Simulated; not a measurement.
# Ti2W3: a closer look at a trial structure, part 2 of 3

The task, for Ti2W3: compute bands, density of states and charges, tighten the relaxation and test it by its phonons.

DFT PBE, scalar-relativistic, plane waves, PAW. The steps go on from the part before.

## (4) Tight relaxation for the response runs, on the response runs' mesh and smearing

Contents of input.yaml:

```yaml
crystal:
  lattice:
    - [0.0, 2.2686421723, 11.223892447]
    - [1.5885522073, 0.0, 11.223892447]
    - [1.5885522073, 2.2686421723, 0.0]
  atoms:
    - { symbol: Ti, position: [0.9001635906, 0.9001635906, 0.0998364094] }
    - { symbol: Ti, position: [0.0998364094, 0.0998364094, 0.9001635906] }
    - { symbol: W, position: [0.7007679143, 0.7007679143, 0.2992320857] }
    - { symbol: W, position: [0.2992320857, 0.2992320857, 0.7007679143] }
    - { symbol: W, position: [0.5, 0.5, 0.5] }
basis:
  ecutwfc: 420
kpoints:
  mp_grid: { grid: [14, 14, 14] }
hamiltonian:
  xc: pbe
scf:
  occupations: { method: fermi_dirac, width: 0.15 }
output:
  forces: true
  stress: true
  eigenvalues: true
relax:
  adjacent_minimum: "off"
  f_tol: 0.001
  max_steps: 60
  cell: { stress_tol: 0.01 }
```

Run with:

```bash
$ dft run input.yaml --threads 4 --pin off --max-ram 8192MiB --backend cpu --events-out ev --progress --plain --runs-dir out
```

The log of the run:

```text
Warning: RAYON_NUM_THREADS=4 ignored (pool sized by the plan → 4); use --threads N
basis.fft_grid_basis auto: the FFT boxes are laid along the combinations [[1, -1, 0], [0, 1, 0], [0, 0, 1]] of the cell's own vectors, 2.770, 11.336 and 2.770 Å long. The dense box has 20×80×20 points. Along the cell's own vectors, as sized, it would have 80×80×20, 4.00 times as many. basis.fft_grid_basis: typed keeps the cell's own vectors: state it where this run's energies or levels are differenced outside the engine with another run's, or held beside a run that keeps those vectors.
band count auto-derived: 41 (N_el = 66.0; filled up to band 33; 40 by the electrons, moments and atoms)
[... 9 set-up lines as earlier in the session ...]
Crystal: 5 atoms, lattice volume = 80.899 Å³
Basis set: ecut = 420 eV, 1607 PW (Γ), FFT grids on a1−a2, a2, a3, exchange–correlation on 40×160×40 points (8 copies of the dense FFT grid, shifted against one another)
Bands: 41, of which v1, the nominal top of the filled ones, is band 33 counted from 1 (32 counted from 0)
[... 2 set-up lines as earlier in the session ...]
k-points: 428 of 2744
[... 8 set-up lines as earlier in the session ...]
SCF iter   1: F=—  HF=-36154.126108 eV  |F-HF|=—  |Δ(HF+E_count)|=         —  Δρ=7.35e-3  dr2=4.91e-1  ethr=1.77e-3  ⟨swp⟩=4.1  Hψ=64420  notcnv=0
preconditioner: auto → Kerker (q_TF=auto, 2.637 Å⁻¹)  [metal: Δε(μ)=0.001 eV  Ē_g=4.319 eV  σ=0.150 eV  W_gap=0.00  n_scr=24 (ndim 8)  ℏωp=21.1 eV  f_vac=0.000  D(μ)=5.53/eV (n_scr^D=66)]
SCF iter   2: F=—  HF=-36154.110490 eV  |F-HF|=—  |Δ(HF+E_count)|=   1.56e-2  Δρ=3.91e-3  dr2=1.61e-1  ethr=7.45e-4  ⟨swp⟩=1.0  Hψ=20974  notcnv=0
SCF iter   3: F=—  HF=-36154.103419 eV  |F-HF|=—  |Δ(HF+E_count)|=   7.07e-3  Δρ=5.24e-4  dr2=9.04e-4  ethr=2.44e-4  ⟨swp⟩=1.1  Hψ=17581  notcnv=0
SCF iter   4: F=—  HF=-36154.103315 eV  |F-HF|=—  |Δ(HF+E_count)|=   1.04e-4  Δρ=1.08e-4  dr2=3.09e-5  ethr=1.37e-6  ⟨swp⟩=2.1  Hψ=22238  notcnv=0
SCF iter   5: F=—  HF=-36154.103264 eV  |F-HF|=—  |Δ(HF+E_count)|=   5.10e-5  Δρ=2.88e-5  dr2=8.73e-7  ethr=4.69e-8  ⟨swp⟩=1.8  Hψ=20835  notcnv=0
SCF iter   6: F=-36154.103264 eV  HF=-36154.103264 eV  |F-HF|=2.19e-8  |Δ(HF+E_count)|=   1.00e-7  Δρ=5.91e-6  dr2=3.73e-8  ethr=1.52e-10  ⟨swp⟩=7.3  Hψ=70839  notcnv=0
SCF 1 converged in 6 iterations: F = -36154.103264 eV  dr2 = 3.73e-8
relax step   1: F+E_penalty+E_count = -36154.10326381 eV  Δ(F+E_penalty+E_count) = +0.000e0 eV  max|allowed force component| = 6.357e-3 eV/Å  Δτ_max = 0.0000 Å  P = +0.369 GPa  Ω = 80.899 Å³  (6 SCF iters, dr2 threshold 1.00e-7 eV, accepted)
Crystal: 5 atoms, lattice volume = 81.321 Å³
Initial density: handed on by an earlier stage of this run
Initial wavefunctions: those handed on with the density
iter 1 solved again at ethr=3.03e-5 eV; its pass at ethr=3.10e-3 eV (dr2=2.00e-2 eV) is discarded
SCF iter   1: F=—  HF=-36154.103676 eV  |F-HF|=—  |Δ(HF+E_count)|=         —  Δρ=1.38e-3  dr2=1.99e-2  ethr=3.03e-5  ⟨swp⟩=1.0  Hψ=67341  notcnv=0
preconditioner: auto → Kerker (q_TF=auto, 2.635 Å⁻¹)  [metal: Δε(μ)=0.002 eV  Ē_g=4.306 eV  σ=0.150 eV  W_gap=0.00  n_scr=24 (ndim 8)  ℏωp=21.0 eV  f_vac=0.000  D(μ)=5.53/eV (n_scr^D=66)]
SCF iter   2: F=—  HF=-36154.103224 eV  |F-HF|=—  |Δ(HF+E_count)|=   4.52e-4  Δρ=7.34e-4  dr2=6.64e-3  ethr=3.01e-5  ⟨swp⟩=1.0  Hψ=17548  notcnv=0
SCF iter   3: F=—  HF=-36154.102969 eV  |F-HF|=—  |Δ(HF+E_count)|=   2.55e-4  Δρ=9.65e-5  dr2=2.71e-5  ethr=1.01e-5  ⟨swp⟩=1.0  Hψ=17569  notcnv=0
SCF iter   4: F=—  HF=-36154.102920 eV  |F-HF|=—  |Δ(HF+E_count)|=   4.96e-5  Δρ=2.36e-5  dr2=8.42e-7  ethr=4.10e-8  ⟨swp⟩=2.0  Hψ=22129  notcnv=0
iter 5 did not close the SCF: its close was put off for the readings that it lacked (scf_convergence_deferred on its scf_iter line)
SCF iter   5: F=-36154.102920 eV  HF=-36154.102920 eV  |F-HF|=4.27e-8  |Δ(HF+E_count)|=   8.42e-8  Δρ=5.29e-6  dr2=5.56e-8  ethr=1.28e-9  ⟨swp⟩=2.0  Hψ=23206  notcnv=0
SCF iter   6: F=-36154.102920 eV  HF=-36154.102920 eV  |F-HF|=4.58e-10  |Δ(HF+E_count)|=   2.05e-9  Δρ=9.59e-7  dr2=8.91e-10  ethr=8.42e-11  ⟨swp⟩=4.1  Hψ=55776  notcnv=0
SCF 2 converged in 6 iterations: F = -36154.102920 eV  dr2 = 8.91e-10
relax step   2: F+E_penalty+E_count = -36154.10291972 eV  Δ(F+E_penalty+E_count) = +3.441e-4 eV  max|allowed force component| = 1.989e-2 eV/Å  Δτ_max = 0.0003 Å  P = -0.731 GPa  Ω = 81.321 Å³  energy of the carried Pulay correction = -1.297e-4 eV  (6 SCF iters, dr2 threshold 5.00e-7 eV, rejected (line search))
Crystal: 5 atoms, lattice volume = 81.049 Å³
iter 1 solved again at ethr=9.59e-6 eV; its pass at ethr=3.10e-3 eV (dr2=6.33e-3 eV) is discarded
SCF iter   1: F=—  HF=-36154.103901 eV  |F-HF|=—  |Δ(HF+E_count)|=         —  Δρ=8.34e-4  dr2=6.25e-3  ethr=9.59e-6  ⟨swp⟩=1.0  Hψ=66758  notcnv=0
preconditioner: auto → Kerker (q_TF=auto, 2.636 Å⁻¹)  [metal: Δε(μ)=0.006 eV  Ē_g=4.313 eV  σ=0.150 eV  W_gap=0.01  n_scr=24 (ndim 8)  ℏωp=21.0 eV  f_vac=0.000  D(μ)=5.54/eV (n_scr^D=66)]
SCF iter   2: F=—  HF=-36154.103741 eV  |F-HF|=—  |Δ(HF+E_count)|=   1.60e-4  Δρ=4.27e-4  dr2=2.04e-3  ethr=9.48e-6  ⟨swp⟩=1.0  Hψ=17548  notcnv=0
SCF iter   3: F=—  HF=-36154.103657 eV  |F-HF|=—  |Δ(HF+E_count)|=   8.37e-5  Δρ=5.54e-5  dr2=1.23e-5  ethr=3.09e-6  ⟨swp⟩=1.1  Hψ=17578  notcnv=0
SCF iter   4: F=—  HF=-36154.103607 eV  |F-HF|=—  |Δ(HF+E_count)|=   5.00e-5  Δρ=1.45e-5  dr2=2.93e-7  ethr=1.86e-8  ⟨swp⟩=2.0  Hψ=21130  notcnv=0
SCF iter   5: F=—  HF=-36154.103607 eV  |F-HF|=—  |Δ(HF+E_count)|=   2.84e-7  Δρ=3.16e-6  dr2=1.73e-8  ethr=4.44e-10  ⟨swp⟩=2.0  Hψ=23305  notcnv=0
SCF iter   6: F=—  HF=-36154.103607 eV  |F-HF|=—  |Δ(HF+E_count)|=  5.89e-10  Δρ=5.36e-7  dr2=2.49e-10  ethr=2.61e-11  ⟨swp⟩=1.5  Hψ=18557  notcnv=0
SCF iter   7: F=—  HF=-36154.103607 eV  |F-HF|=—  |Δ(HF+E_count)|=  1.46e-11  Δρ=7.88e-8  dr2=9.81e-12  ethr=1.00e-12  ⟨swp⟩=1.9  Hψ=21092  notcnv=0
SCF iter   8: F=-36154.103607 eV  HF=-36154.103607 eV  |F-HF|=7.28e-12  |Δ(HF+E_count)|=    0.00e0  Δρ=1.59e-8  dr2=4.87e-13  ethr=1.00e-12  ⟨swp⟩=6.2  Hψ=71217  notcnv=0
SCF 3 converged in 8 iterations: F = -36154.103607 eV  dr2 = 4.87e-13
relax step   3: F+E_penalty+E_count = -36154.10360697 eV  Δ(F+E_penalty+E_count) = -3.432e-4 eV  max|allowed force component| = 2.749e-3 eV/Å  Δτ_max = 0.0005 Å  P = -0.016 GPa  Ω = 81.049 Å³  energy of the carried Pulay correction = -4.633e-5 eV  (8 SCF iters, accepted)
Crystal: 5 atoms, lattice volume = 81.040 Å³
iter 1 solved again at ethr=5.10e-7 eV; its pass at ethr=3.10e-3 eV (dr2=3.36e-4 eV) is discarded
SCF iter   1: F=—  HF=-36154.103704 eV  |F-HF|=—  |Δ(HF+E_count)|=         —  Δρ=3.01e-4  dr2=3.40e-4  ethr=5.10e-7  ⟨swp⟩=2.0  Hψ=79417  notcnv=0
preconditioner: auto → Kerker (q_TF=auto, 2.637 Å⁻¹)  [metal: Δε(μ)=0.002 eV  Ē_g=4.316 eV  σ=0.150 eV  W_gap=0.00  n_scr=24 (ndim 8)  ℏωp=21.0 eV  f_vac=0.000  D(μ)=5.54/eV (n_scr^D=66)]
SCF iter   2: F=—  HF=-36154.103690 eV  |F-HF|=—  |Δ(HF+E_count)|=   1.40e-5  Δρ=1.49e-4  dr2=9.64e-5  ethr=5.10e-7  ⟨swp⟩=1.0  Hψ=17550  notcnv=0
SCF iter   3: F=—  HF=-36154.103632 eV  |F-HF|=—  |Δ(HF+E_count)|=   5.81e-5  Δρ=2.00e-5  dr2=1.55e-6  ethr=1.46e-7  ⟨swp⟩=1.1  Hψ=17607  notcnv=0
SCF iter   4: F=—  HF=-36154.103630 eV  |F-HF|=—  |Δ(HF+E_count)|=   1.74e-6  Δρ=5.03e-6  dr2=4.40e-8  ethr=2.35e-9  ⟨swp⟩=1.2  Hψ=17713  notcnv=0
iter 5 did not close the SCF: its close was put off for the readings that it lacked (scf_convergence_deferred on its scf_iter line)
SCF iter   5: F=-36154.103630 eV  HF=-36154.103630 eV  |F-HF|=2.03e-9  |Δ(HF+E_count)|=   3.77e-9  Δρ=1.44e-6  dr2=2.62e-9  ethr=6.67e-11  ⟨swp⟩=2.0  Hψ=23308  notcnv=0
SCF iter   6: F=-36154.103630 eV  HF=-36154.103630 eV  |F-HF|=4.37e-11  |Δ(HF+E_count)|=  2.76e-10  Δρ=2.84e-7  dr2=6.90e-11  ethr=3.97e-12  ⟨swp⟩=1.8  Hψ=52716  notcnv=0
SCF 4 converged in 6 iterations: F = -36154.103630 eV  dr2 = 6.90e-11
relax step   4: F+E_penalty+E_count = -36154.10363036 eV  Δ(F+E_penalty+E_count) = -2.339e-5 eV  max|allowed force component| = 5.517e-4 eV/Å  Δτ_max = 0.0005 Å  P = +0.018 GPa  Ω = 81.040 Å³  energy of the carried Pulay correction = -4.346e-5 eV  (6 SCF iters, dr2 threshold 3.47e-8 eV, accepted)
Crystal: 5 atoms, lattice volume = 81.051 Å³
iter 1 solved again at ethr=5.07e-8 eV; its pass at ethr=3.10e-3 eV (dr2=3.34e-5 eV) is discarded
SCF iter   1: F=—  HF=-36154.103697 eV  |F-HF|=—  |Δ(HF+E_count)|=         —  Δρ=1.04e-4  dr2=3.33e-5  ethr=5.07e-8  ⟨swp⟩=2.2  Hψ=79466  notcnv=0
preconditioner: auto → Kerker (q_TF=auto, 2.636 Å⁻¹)  [metal: Δε(μ)=0.003 eV  Ē_g=4.317 eV  σ=0.150 eV  W_gap=0.01  n_scr=24 (ndim 8)  ℏωp=21.0 eV  f_vac=0.000  D(μ)=5.53/eV (n_scr^D=66)]
SCF iter   2: F=—  HF=-36154.103653 eV  |F-HF|=—  |Δ(HF+E_count)|=   4.41e-5  Δρ=5.82e-5  dr2=1.05e-5  ethr=5.05e-8  ⟨swp⟩=1.0  Hψ=17548  notcnv=0
SCF iter   3: F=—  HF=-36154.103646 eV  |F-HF|=—  |Δ(HF+E_count)|=   7.25e-6  Δρ=6.26e-6  dr2=6.97e-8  ethr=1.59e-8  ⟨swp⟩=1.0  Hψ=17566  notcnv=0
iter 4 did not close the SCF: its close was put off for the readings that it lacked (scf_convergence_deferred on its scf_iter line)
SCF iter   4: F=-36154.103646 eV  HF=-36154.103646 eV  |F-HF|=2.34e-9  |Δ(HF+E_count)|=   1.04e-8  Δρ=1.63e-6  dr2=3.45e-9  ethr=1.06e-10  ⟨swp⟩=1.7  Hψ=18596  notcnv=0
iter 5 did not close the SCF: its close was put off for the readings that it lacked (scf_convergence_deferred on its scf_iter line)
SCF iter   5: F=-36154.103646 eV  HF=-36154.103646 eV  |F-HF|=8.00e-11  |Δ(HF+E_count)|=  4.37e-10  Δρ=4.03e-7  dr2=1.39e-10  ethr=5.22e-12  ⟨swp⟩=2.0  Hψ=23392  notcnv=0
SCF iter   6: F=-36154.103646 eV  HF=-36154.103646 eV  |F-HF|=7.28e-12  |Δ(HF+E_count)|=  7.28e-12  Δρ=7.66e-8  dr2=3.59e-12  ethr=1.00e-12  ⟨swp⟩=1.6  Hψ=39135  notcnv=0
SCF 5 converged in 6 iterations: F = -36154.103646 eV  dr2 = 3.59e-12
relax step   5: F+E_penalty+E_count = -36154.10364596 eV  Δ(F+E_penalty+E_count) = -1.559e-5 eV  max|allowed force component| = 1.845e-3 eV/Å  Δτ_max = 0.0001 Å  P = -0.008 GPa  Ω = 81.051 Å³  energy of the carried Pulay correction = -4.673e-5 eV  (6 SCF iters, dr2 threshold 3.27e-8 eV, accepted)
Crystal: 5 atoms, lattice volume = 81.046 Å³
iter 1 solved again at ethr=1.91e-8 eV; its pass at ethr=3.10e-3 eV (dr2=1.26e-5 eV) is discarded
SCF iter   1: F=—  HF=-36154.103700 eV  |F-HF|=—  |Δ(HF+E_count)|=         —  Δρ=3.77e-5  dr2=1.35e-5  ethr=1.91e-8  ⟨swp⟩=2.7  Hψ=80245  notcnv=0
preconditioner: auto → Kerker (q_TF=auto, 2.636 Å⁻¹)  [metal: Δε(μ)=0.003 eV  Ē_g=4.317 eV  σ=0.150 eV  W_gap=0.01  n_scr=24 (ndim 8)  ℏωp=21.0 eV  f_vac=0.000  D(μ)=5.54/eV (n_scr^D=66)]
SCF iter   2: F=—  HF=-36154.103649 eV  |F-HF|=—  |Δ(HF+E_count)|=   5.07e-5  Δρ=2.05e-5  dr2=4.41e-6  ethr=1.91e-8  ⟨swp⟩=1.0  Hψ=17548  notcnv=0
SCF iter   3: F=—  HF=-36154.103649 eV  |F-HF|=—  |Δ(HF+E_count)|=   6.93e-7  Δρ=2.48e-6  dr2=2.83e-8  ethr=6.68e-9  ⟨swp⟩=1.0  Hψ=17549  notcnv=0
iter 4 did not close the SCF: its close was put off for the readings that it lacked (scf_convergence_deferred on its scf_iter line)
SCF iter   4: F=-36154.103649 eV  HF=-36154.103649 eV  |F-HF|=8.29e-10  |Δ(HF+E_count)|=   3.59e-9  Δρ=5.88e-7  dr2=9.97e-10  ethr=4.28e-11  ⟨swp⟩=1.3  Hψ=17789  notcnv=0
iter 5 did not close the SCF: its close was put off for the readings that it lacked (scf_convergence_deferred on its scf_iter line)
SCF iter   5: F=-36154.103649 eV  HF=-36154.103649 eV  |F-HF|=5.82e-11  |Δ(HF+E_count)|=  8.00e-11  Δρ=1.58e-7  dr2=7.02e-11  ethr=1.51e-12  ⟨swp⟩=2.0  Hψ=22104  notcnv=0
SCF iter   6: F=-36154.103649 eV  HF=-36154.103649 eV  |F-HF|=1.46e-11  |Δ(HF+E_count)|=  7.28e-12  Δρ=3.24e-8  dr2=1.20e-12  ethr=1.00e-12  ⟨swp⟩=2.0  Hψ=47467  notcnv=0
SCF 6 converged in 6 iterations: F = -36154.103649 eV  dr2 = 1.20e-12
relax step   6: F+E_penalty+E_count = -36154.10364871 eV  Δ(F+E_penalty+E_count) = -2.755e-6 eV  max|allowed force component| = 2.108e-4 eV/Å  Δτ_max = 0.0001 Å  P = -0.000 GPa  Ω = 81.046 Å³  energy of the carried Pulay correction = -4.546e-5 eV  (6 SCF iters, dr2 threshold 1.74e-9 eV, accepted)
Initial wavefunctions: pseudopotential atomic-orbital guess (no wavefunctions were taken with the density)
iter 1 solved again at ethr=1.75e-8 eV; its pass at ethr=3.10e-3 eV (dr2=1.15e-5 eV) is discarded
SCF iter   1: F=—  HF=-36154.103739 eV  |F-HF|=—  |Δ(HF+E_count)|=         —  Δρ=5.03e-5  dr2=4.59e-8  ethr=1.75e-8  ⟨swp⟩=3.6  Hψ=116780  notcnv=0
SCF iter   2: F=—  HF=-36154.103692 eV  |F-HF|=—  |Δ(HF+E_count)|=   4.75e-5  Δρ=2.56e-5  dr2=1.19e-8  ethr=6.95e-11  ⟨swp⟩=2.0  Hψ=25768  notcnv=0
SCF iter   3: F=—  HF=-36154.103693 eV  |F-HF|=—  |Δ(HF+E_count)|=   9.86e-7  Δρ=3.36e-7  dr2=2.73e-11  ethr=1.80e-11  ⟨swp⟩=1.0  Hψ=17548  notcnv=0
SCF iter   4: F=—  HF=-36154.103693 eV  |F-HF|=—  |Δ(HF+E_count)|=  4.37e-11  Δρ=1.24e-7  dr2=3.28e-12  ethr=1.00e-12  ⟨swp⟩=1.0  Hψ=17556  notcnv=0
iter 5 did not close the SCF: its close was put off for the readings that it lacked (scf_convergence_deferred on its scf_iter line)
SCF iter   5: F=-36154.103693 eV  HF=-36154.103693 eV  |F-HF|=7.28e-12  |Δ(HF+E_count)|=    0.00e0  Δρ=2.23e-8  dr2=2.71e-13  ethr=1.00e-12  ⟨swp⟩=1.0  Hψ=17548  notcnv=0
iter 6 did not close the SCF: its close was put off for the readings that it lacked (scf_convergence_deferred on its scf_iter line)
SCF iter   6: F=-36154.103693 eV  HF=-36154.103693 eV  |F-HF|=0.00e0  |Δ(HF+E_count)|=  7.28e-12  Δρ=3.38e-9  dr2=1.56e-14  ethr=1.00e-12  ⟨swp⟩=1.0  Hψ=17548  notcnv=0
iter 7 did not close the SCF: its close was put off for the readings that it lacked (scf_convergence_deferred on its scf_iter line)
SCF iter   7: F=-36154.103693 eV  HF=-36154.103693 eV  |F-HF|=7.28e-12  |Δ(HF+E_count)|=  7.28e-12  Δρ=9.99e-10  dr2=9.36e-16  ethr=1.00e-12  ⟨swp⟩=1.0  Hψ=17548  notcnv=0
iter 8 did not close the SCF: its close was put off for the readings that it lacked (scf_convergence_deferred on its scf_iter line)
SCF iter   8: F=-36154.103693 eV  HF=-36154.103693 eV  |F-HF|=7.28e-12  |Δ(HF+E_count)|=  1.46e-11  Δρ=2.22e-10  dr2=1.75e-17  ethr=1.00e-12  ⟨swp⟩=1.0  Hψ=17548  notcnv=0
SCF iter   9: F=-36154.103693 eV  HF=-36154.103693 eV  |F-HF|=7.28e-12  |Δ(HF+E_count)|=  1.46e-11  Δρ=6.11e-11  dr2=2.78e-18  ethr=1.00e-12  ⟨swp⟩=2.0  Hψ=41571  notcnv=0
SCF 7 converged in 9 iterations: F = -36154.103693 eV  dr2 = 2.78e-18
relax step   7: F+E_penalty+E_count = -36154.10369272 eV  Δ(F+E_penalty+E_count) = -4.401e-5 eV  max|allowed force component| = 2.079e-4 eV/Å  Δτ_max = 0.0000 Å  P = -0.001 GPa  Ω = 81.046 Å³  stress off target by 1.21e-3 GPa  SCF on the basis re-selected at this cell (its energy is not comparable with the rows above)  (9 SCF iters)
basis re-selected at this cell: Δ(F+E_penalty+E_count) = -4.401e-5 eV, ΔP = -0.000 GPa vs the last step (what re-selecting the basis moved, of the pressure what is left beyond the Pulay correction that the steps carried, after the strain that the cell walked since its last selection, with what the two solves' SCF thresholds leave and, on support functions, any second-order correction that the steps lacked; it is no measure of the basis error at this ecutwfc). This SCF's stress stands 1.21e-3 GPa from its target on what of the cell is left free (relax.cell.stress_tol is 1.00e-2 GPa) and its largest allowed force component is 2.08e-4 eV/Å (relax.f_tol is 1.00e-3 eV/Å): within both
SCF converged after 9 iterations
Free energy (F): -36154.103693 eV
Harris-Foulkes:  -36154.103693 eV  (|F-HF|=7.28e-12)
Internal energy: -36153.700340 eV  (E = F + TS)
E sigma→0 (E₀):  -36153.902016 eV
Entropy (-TS):   -0.403353 eV (-80.671 meV/atom)
Fermi energy:    18.525351 eV
--- Per-component energies (eV) ---
  E_band       = -570.468764
  E_kinetic    = 1894.859538
  E_local      = -3452.798161  (includes V_loc(G=0)·N_el)
  E_nonlocal   = 18.560345
  E_hartree    = 1322.967150
  E_xc         = -995.605064
  E_vxc        = -960.211454  (∫ρ·V_xc dr)
  E_paw        = -27782.798807  (= ΣΔE_a)
  E_vpaw       = -716.813397  (= ΣTr[D̂ρ^β])
  E_aug_tail   = 0.000065  (compensation charges beyond the density's cutoff)
  E_ewald      = -7158.885406
  E_smearing   = -0.403353  (= −TS)
  E_closure    = -0.000000  (closes the sum)
  Σ components = -36154.103693   (vs F -36154.103693, Δ=0.00e0)
--- Forces (eV/Å), atoms counted from 1 ---
  atom   1  Ti     0.00000000    -0.00000000     0.00002693
  atom   2  Ti    -0.00000000     0.00000000    -0.00002693
  atom   3  W      0.00000000    -0.00000000    -0.00020785
  atom   4  W     -0.00000000     0.00000000     0.00020785
  atom   5  W     -0.00000000    -0.00000000    -0.00000000
  max |Σ_I F_I| component: 4.34e-19 eV/Å
--- Stress (GPa, compression-positive) ---
       -0.000590       0.000000       0.000000
        0.000000       0.000275      -0.000000
        0.000000      -0.000000      -0.001205
  P = ⅓ Tr σ = -0.0005 GPa (-0.005 kbar)
--- Band table (eV; the first three rows and the last of 428) ---
  k-point 0: bands = ["-55.0094", "-54.9379", "-54.7682", "-37.7461", "-37.7453", "-19.5990", "-19.0799", "-18.9975", "-18.9349", "-18.7699", "-18.6993", "-18.6988", "-18.6742", "-18.4900", "-13.9873", "-13.9476", "-13.7529", "-13.7484", "-13.6601", "-13.6600", "10.3819", "11.6424", "12.4427", "14.3041", "14.6215", "16.0480", "16.7227", "17.2600", "17.7036", "18.5318", "18.5401", "18.7282", "18.8551", "19.0928", "19.1777", "19.1829", "19.8921", "20.4381", "20.6215", "20.8374", "21.2770"]
  k-point 1: bands = ["-55.0056", "-54.9359", "-54.7652", "-37.7418", "-37.7410", "-19.5894", "-19.0758", "-19.0446", "-18.9093", "-18.7971", "-18.7222", "-18.7185", "-18.6987", "-18.5129", "-13.9821", "-13.9458", "-13.7691", "-13.7661", "-13.6747", "-13.6746", "10.5565", "11.8045", "12.6131", "14.4121", "14.7552", "16.0766", "16.7514", "17.2650", "17.6528", "18.1540", "18.5845", "18.7181", "18.7799", "18.8965", "18.9297", "19.2107", "20.1703", "20.5157", "20.6031", "20.6982", "21.2007"]
  k-point 2: bands = ["-54.9946", "-54.9301", "-54.7569", "-37.7298", "-37.7292", "-19.5640", "-19.1510", "-19.0562", "-18.9030", "-18.8867", "-18.7900", "-18.7722", "-18.7386", "-18.5529", "-13.9678", "-13.9407", "-13.8343", "-13.8331", "-13.6967", "-13.6962", "11.0526", "12.2516", "13.0703", "14.7071", "15.1174", "16.1342", "16.8038", "17.1839", "17.5356", "17.6694", "18.1020", "18.2619", "18.6316", "18.7784", "18.8145", "19.4586", "20.4316", "20.5635", "20.6629", "21.0425", "21.0586"]
  k-point 427: bands = ["-55.0094", "-54.9379", "-54.7682", "-37.7461", "-37.7453", "-19.5992", "-19.0781", "-18.9975", "-18.9364", "-18.7699", "-18.6993", "-18.6988", "-18.6742", "-18.4900", "-13.9843", "-13.9505", "-13.7527", "-13.7486", "-13.6601", "-13.6600", "10.4869", "11.3203", "12.6853", "14.4051", "14.6023", "16.0416", "16.7600", "17.2138", "17.6254", "17.9031", "18.6896", "18.9066", "18.9391", "18.9561", "19.1084", "19.3036", "19.8721", "20.8750", "20.8787", "21.1379", "21.1940"]
--- Relaxed structure (6 steps of the walk, 5 accepted, 1 SCFs on fresh bases) ---
  F+E_penalty+E_count = -36154.10369272 eV   max|allowed force component| = 2.079e-4 eV/Å   (the final SCF, on the basis selected at the relaxed cell)
  cell:  # Å, volume = 81.0464 Å³
    - [0.0, 2.2662775881612927, 11.253173335219685]
    - [1.5889701549110133, 0.0, 11.253173335219685]
    - [1.5889701549110133, 2.2662775881612927, 0.0]
  atoms:
    - { symbol: Ti, position: [0.9001169349664668, 0.9001169349664666, 0.09988306503353328] }
    - { symbol: Ti, position: [0.09988306503353332, 0.09988306503353321, 0.9001169349664667] }
    - { symbol: W, position: [0.7007760541741965, 0.7007760541741963, 0.2992239458258035] }
    - { symbol: W, position: [0.2992239458258036, 0.29922394582580336, 0.7007760541741964] }
    - { symbol: W, position: [0.49999999999999994, 0.49999999999999983, 0.5000000000000001] }
```

It took 4.2 min on 4 threads of Intel Xeon at 2.50GHz (Skylake/Cascade Lake), shared host; peak memory 1.3 GiB.

The steps of the relaxation:

```csv
step,energy from step 1 (eV/cell),largest force component (eV/Å),pressure (GPa),volume (Å³)
1,0.0000,0.0064,0.37,80.90
2,0.0003,0.0199,-0.73,81.32
3,-0.0003,0.0027,-0.02,81.05
4,-0.0004,0.0006,0.02,81.04
5,-0.0004,0.0018,-0.01,81.05
6,-0.0004,0.0002,0.00,81.05
7,-0.0004,0.0002,0.00,81.05
```

Step 1 is the start. Step 7 repeats the geometry before it on a plane-wave basis chosen anew for that cell, so its energy need not be comparable with the rows above. Step 2 was tried and not accepted.

Lengths and angles in the start's conventional setting:

|  | before | after | change |
| --- | --- | --- | --- |
| a (Å) | 3.177 | 3.178 | 0.0 % |
| b (Å) | 4.537 | 4.533 | -0.1 % |
| c (Å) | 22.448 | 22.506 | +0.3 % |
| volume (Å³/atom) | 16.18 | 16.21 | +0.2 % |
| shortest distance (Å) | 2.722 | 2.727 | +0.2 % |
| space group (0.01 Å) | Fmmm | Fmmm | same |

Forces and stress were held to the start's 8 operations: a distortion of lower symmetry was not tested.

(Part 2 of 3 ends here.)
